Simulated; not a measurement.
# C2H7FGaN: single points with varied inputs, part 2 of 2

Gaussian basis; the settings change from run to run. Earlier steps stand in the parts before.

## (7) wB97M-V/cc-pVTZ-DK

This run has a grid of angular degree 11.

Contents of in.yaml:

```yaml
crystal:
  periodic: [false, false, false]
  atoms:
    - {symbol: C, position_ang: [-1.313491, 0.650754, 1.128072]}
    - {symbol: N, position_ang: [0.129099, 0.566327, 1.186870]}
    - {symbol: Ga, position_ang: [1.291076, -0.116733, -0.022792]}
    - {symbol: C, position_ang: [0.611843, -0.898404, -1.722257]}
    - {symbol: F, position_ang: [-0.777304, -0.841224, -1.833289]}
    - {symbol: H, position_ang: [-1.674372, 0.221961, 0.193326]}
    - {symbol: H, position_ang: [-1.791467, 0.102380, 1.949102]}
    - {symbol: H, position_ang: [-1.666923, 1.688197, 1.173458]}
    - {symbol: H, position_ang: [0.510628, 0.952547, 2.036236]}
    - {symbol: H, position_ang: [2.811136, -0.057184, 0.342863]}
    - {symbol: H, position_ang: [0.910089, -1.949167, -1.811540]}
    - {symbol: H, position_ang: [1.036784, -0.374553, -2.585949]}
basis:
  gaussian: {orbitals: cc-pVTZ-DK, final_grid: {core_spheres: 5, valence_spheres: 4, degree: 11}}
hamiltonian: {xc: {name: wB97M-V}}
output: {forces: true}
```

Launch:

```sh
dft run in.yaml --threads 4 --pin off --events-out ev --progress --plain --max-ram 10444MiB
```

The log of the run, cut to the lines that bear on the results:

```text
Functional definition: wB97M-V
  name "wB97M-V"
  cite "Mardirossian & Head-Gordon, J. Chem. Phys. 144, 214110 (2016) doi:10.1063/1.4952647"
  cite "Becke, J. Chem. Phys. 107, 8554 (1997) doi:10.1063/1.475007"
  cite "Vydrov & Van Voorhis, J. Chem. Phys. 133, 244103 (2010) doi:10.1063/1.3521275"
  # Of w^i u^j: cxij and so on, Table III.
[...]
  gx(w, u) = 1 - cx + cx01*u + cx10*w
  gss(w, u) = css00 + css04*u^4 + css10*w + css20*w^2 + css43*w^4*u^3
  gos(w, u) = cos00 + cos10*w + (cos20 + cos21*u)*w^2 + (cos60 + cos61*u)*w^6
[...]
      + integral(e_c_pw_mod_opposite_spin*gos(b97_w_opposite, b97_u_opposite)) + vv10(b, c)
1465 factors; their error is unknown
360 factors; integrals over basis functions are off by at most 7.5e-6 eV
[...]
Atom 2 at     1.291076    -0.116733    -0.022792 Å, force     0.204639    -0.054959    -0.068109 eV/Å
Atom 3 at     0.611843    -0.898404    -1.722257 Å, force     0.286909    -0.009191     0.024144 eV/Å
Atom 4 at    -0.777304    -0.841224    -1.833289 Å, force    -0.237864     0.036071     0.035543 eV/Å
Atom 5 at    -1.674372     0.221961     0.193326 Å, force     0.111144     0.027408     0.074863 eV/Å
Atom 6 at    -1.791467     0.102380     1.949102 Å, force     0.050604     0.046390    -0.042741 eV/Å
Atom 7 at    -1.666923     1.688197     1.173458 Å, force     0.041138    -0.067876     0.013101 eV/Å
Atom 8 at     0.510628     0.952547     2.036236 Å, force    -0.046089    -0.024855    -0.059133 eV/Å
Atom 9 at     2.811136    -0.057184     0.342863 Å, force    -0.314715    -0.011158    -0.075950 eV/Å
Atom 10 at     0.910089    -1.949167    -1.811540 Å, force    -0.005269     0.116070     0.054711 eV/Å
Atom 11 at     1.036784    -0.374553    -2.585949 Å, force    -0.017141    -0.025941     0.123341 eV/Å
Dipole moment:     0.189076     0.040183     0.112346 e Å
```

It took 11 s on 4 threads, shared host; peak memory 0.99 GiB.

Largest force 0.473 eV/Å, dipole 1.07 D.

## (8) LC-wPBE/cc-pVTZ-DK

This run has a grid of angular degree 11.

in.yaml: that of step 7 with these lines changed.

```diff
@@ -17,3 +17,2 @@
   gaussian: {orbitals: cc-pVTZ-DK, final_grid: {core_spheres: 5, valence_spheres: 4, degree: 11}}
-hamiltonian: {xc: {name: wB97M-V}}
-output: {forces: true}
+hamiltonian: {xc: {name: LC-wPBE}}
```

The command is unchanged.

The log of the run, cut to the lines that bear on the results:

```text
Functional definition: LC-wPBE
  name "LC-wPBE"
  cite "Vydrov & Scuseria, J. Chem. Phys. 125, 234109 (2006) doi:10.1063/1.2409292"
  cite "Heyd & Scuseria, J. Chem. Phys. 120, 7274 (2004) doi:10.1063/1.1668634"
  cite "Ernzerhof & Perdew, J. Chem. Phys. 109, 3313 (1998) doi:10.1063/1.476928"
  cite "Perdew, Burke & Ernzerhof, Phys. Rev. Lett. 77, 3865 (1996) doi:10.1103/PhysRevLett.77.3865"
  parent pbe
[...]
1444 factors; their error is unknown
453 factors; integrals over basis functions are off by at most 1.8e-5 eV
[...]
mean field -59287.41646746 eV, -2178.7723687248 hartree, gradient 4.2e-5 eV, S^2 0.000000; 0 other end points of the search recorded, 0 dependent functions left out
reference -59287.41646746 eV, -2178.7723687250 hartree; 33, 33 occupied and 228, 228 virtual orbitals, 1444 factors
Total energy: -59287.41646746 eV, -2178.7723687250 hartree
Relativity: scalar
```

It took 4.1 s on 4 threads, shared host; peak memory 0.54 GiB.

## (9) B97/def2-SVP

Set apart from the defaults: high accuracy.

in.yaml: that of step 8 with these lines changed.

```diff
@@ -16,3 +16,5 @@
 basis:
-  gaussian: {orbitals: cc-pVTZ-DK, final_grid: {core_spheres: 5, valence_spheres: 4, degree: 11}}
-hamiltonian: {xc: {name: LC-wPBE}}
+  gaussian: {orbitals: def2-SVP}
+hamiltonian: {xc: {name: B97}}
+accuracy: high
+output: {forces: true}
```

Launched as before.

The log of the run, cut to the lines that bear on the results:

```text
Functional definition: B97
  name "B97"
  cite "Becke, J. Chem. Phys. 107, 8554 (1997) doi:10.1063/1.475007"
[...]
      + integral(e_c_pw_opposite_spin*poly(b97_u_opposite, cos0, cos1, cos2))
2872 factors; integrals over basis functions are off by at most 2.6e-8 eV
[...]
mean field -58756.59195078 eV, -2159.2649275426 hartree, gradient 2.7e-8 eV, S^2 0.000000; 0 other end points of the search recorded, 0 dependent functions left out
[...]
reference -58756.59195321 eV, -2159.2649276321 hartree; 33, 33 occupied and 90, 90 virtual orbitals, 2872 factors
Total energy: -58756.59195321 eV, -2159.2649276321 hartree
Atom 0 at    -1.313491     0.650754     1.128072 Å, force     0.132885    -0.007099     0.004751 eV/Å
Atom 1 at     0.129099     0.566327     1.186870 Å, force    -0.016962    -0.074465    -0.155807 eV/Å
Atom 2 at     1.291076    -0.116733    -0.022792 Å, force     0.189261    -0.058418    -0.079638 eV/Å
Atom 3 at     0.611843    -0.898404    -1.722257 Å, force    -0.396307     0.094561     0.122932 eV/Å
Atom 4 at    -0.777304    -0.841224    -1.833289 Å, force    -0.097198     0.025911     0.037051 eV/Å
Atom 5 at    -1.674372     0.221961     0.193326 Å, force    -0.120430    -0.142853    -0.310289 eV/Å
Atom 6 at    -1.791467     0.102380     1.949102 Å, force    -0.203042    -0.166973     0.280061 eV/Å
Atom 7 at    -1.666923     1.688197     1.173458 Å, force    -0.163235     0.346593     0.028903 eV/Å
Atom 8 at     0.510628     0.952547     2.036236 Å, force     0.165090     0.162338     0.357142 eV/Å
Atom 9 at     2.811136    -0.057184     0.342863 Å, force     0.100725     0.007956     0.029993 eV/Å
Atom 10 at     0.910089    -1.949167    -1.811540 Å, force     0.183798    -0.354579    -0.028128 eV/Å
Atom 11 at     1.036784    -0.374553    -2.585949 Å, force     0.225416     0.167027    -0.286970 eV/Å
Dipole moment:     0.155796     0.057025     0.141436 e Å
```

It took 19 s on 4 threads, shared host; peak memory 0.89 GiB.

Largest force 0.426 eV/Å, dipole 1.05 D.

## (10) r2SCAN0/def2-TZVPD

This run has coordinates scaled by 1.25, density fitting with cc-pVTZ-jkfit.

Contents of in.yaml:

```yaml
crystal:
  periodic: [false, false, false]
  atoms:
    - {symbol: C, position_ang: [-1.641863, 0.813443, 1.410091]}
    - {symbol: N, position_ang: [0.161374, 0.707909, 1.483587]}
    - {symbol: Ga, position_ang: [1.613846, -0.145916, -0.028490]}
    - {symbol: C, position_ang: [0.764804, -1.123006, -2.152822]}
    - {symbol: F, position_ang: [-0.971630, -1.051530, -2.291611]}
    - {symbol: H, position_ang: [-2.092965, 0.277451, 0.241658]}
    - {symbol: H, position_ang: [-2.239334, 0.127975, 2.436378]}
    - {symbol: H, position_ang: [-2.083654, 2.110246, 1.466822]}
    - {symbol: H, position_ang: [0.638285, 1.190684, 2.545295]}
    - {symbol: H, position_ang: [3.513920, -0.071480, 0.428578]}
    - {symbol: H, position_ang: [1.137611, -2.436458, -2.264425]}
    - {symbol: H, position_ang: [1.295980, -0.468191, -3.232436]}
basis:
  gaussian: {orbitals: def2-TZVPD, fitting: {mean_field: cc-pVTZ-jkfit}}
hamiltonian: {xc: {name: r2SCAN0}}
output: {forces: true}
```

Same command.

The log of the run, cut to the lines that bear on the results:

```text
Functional definition: r2SCAN0
  name "r2SCAN0"
  cite "Bursch, Neugebauer, Ehlert & Grimme, J. Chem. Phys. 156, 134105 (2022) doi:10.1063/5.0086040"
  cite "Furness, Kaplan, Ning, Perdew & Sun, J. Phys. Chem. Lett. 11, 8208 (2020) doi:10.1021/acs.jpclett.0c02405"
  cite "Furness, Kaplan, Ning, Perdew & Sun, J. Phys. Chem. Lett. 11, 9248 (2020) doi:10.1021/acs.jpclett.0c03077"
  parent r2scan
[...]
733 factors; integrals over basis functions are off by at most 8.4e-1 eV
[...]
mean field -58759.33347685 eV, -2159.3656767676 hartree, gradient 4.8e-5 eV, S^2 0.000000; 0 other end points of the search recorded, 0 dependent functions left out
[...]
reference -58759.33349357 eV, -2159.3656773821 hartree; 33, 33 occupied and 235, 235 virtual orbitals, 733 factors
Total energy: -58759.33349357 eV, -2159.3656773821 hartree
[...]
Atom 2 at     1.613846    -0.145916    -0.028490 Å, force    -1.313571     0.643255     1.115387 eV/Å
Atom 3 at     0.764804    -1.123006    -2.152822 Å, force    -0.030022    -0.916670    -1.872005 eV/Å
Atom 4 at    -0.971630    -1.051530    -2.291611 Å, force     5.078068    -0.229655     0.363959 eV/Å
Atom 5 at    -2.092965     0.277451     0.241658 Å, force     1.911431     1.812114     4.012880 eV/Å
Atom 6 at    -2.239334     0.127975     2.436378 Å, force     2.310577     2.293774    -3.432868 eV/Å
Atom 7 at    -2.083654     2.110246     1.466822 Å, force     1.786045    -4.377779    -0.169706 eV/Å
Atom 8 at     0.638285     1.190684     2.545295 Å, force    -2.221865    -2.047170    -4.536344 eV/Å
Atom 9 at     3.513920    -0.071480     0.428578 Å, force    -2.662188    -0.119854    -0.673030 eV/Å
Atom 10 at     1.137611    -2.436458    -2.264425 Å, force    -1.685259     4.378985     0.357186 eV/Å
Atom 11 at     1.295980    -0.468191    -3.232436 Å, force    -2.209826    -2.138245     3.561606 eV/Å
Dipole moment:     0.644648    -0.000598     0.102954 e Å
```

Wall time 7.5 s (4 threads, shared host); peak memory 0.55 GiB.

Largest force 5.450 eV/Å, dipole 3.14 D.

## (11) The runs in one table

| level | charge | multiplicity | geometry | functions | energy (eV) | time |
| --- | --- | --- | --- | --- | --- | --- |
| r2SCAN/aug-pcseg-2 | 0 | 1 | scaled | 404 | -58769.705 | 18 s |
| RPBE/ANO-RCC-VTZP | 0 | 1 | relaxed | 261 | -59296.305 | 6.1 min |
| PBE/aug-pcseg-2 | 0 | 1 | relaxed | 404 | -58761.484 | 12 s |
| wB97X-V/STO-3G | -1 | 2 | relaxed | 45 | -58063.648 | 27 s |
| rPW86-PBE/pcseg-2 | 0 | 1 | relaxed | 261 | -58811.186 | 2.7 s |
| wB97M-V/cc-pVTZ-DK | 0 | 1 | relaxed | 261 | -59289.829 | 11 s |
| LC-wPBE/cc-pVTZ-DK | 0 | 1 | relaxed | 261 | -59287.416 | 4.1 s |
| B97/def2-SVP | 0 | 1 | relaxed | 123 | -58756.592 | 19 s |
| r2SCAN0/def2-TZVPD | 0 | 1 | scaled | 268 | -58759.333 | 7.5 s |

## (12) Summary of results

The summary covers parts 1 to 2.

| quantity | value |
| --- | --- |
| runs | 9 |
| quickest | rPW86-PBE/pcseg-2, 2.7 s |
| slowest | RPBE/ANO-RCC-VTZP, 6.1 min |
| spread of total energies, same state and geometry | 539.7 eV |
| dipole, same state and geometry | 0.96 to 1.07 D |

Run time spans a factor of 136, from rPW86-PBE/pcseg-2 to RPBE/ANO-RCC-VTZP. The jobs differ in tasks and options as well as level. The totals spread over 540 eV; they can't be compared across methods or bases. Some of these runs are scalar-relativistic and others not, which shifts the totals of all-electron atoms past neon by eV; core potentials, where a basis has them, take the core out of the total altogether. At the PBE0-D4/def2-TZVP geometry and in the same state, runs without warnings or point charges leave forces up to 0.92 eV/Å (RPBE/ANO-RCC-VTZP), against 5.5 eV/Å where the atoms were moved. At that geometry and state the dipole changes by 12 % between the lowest and highest value.
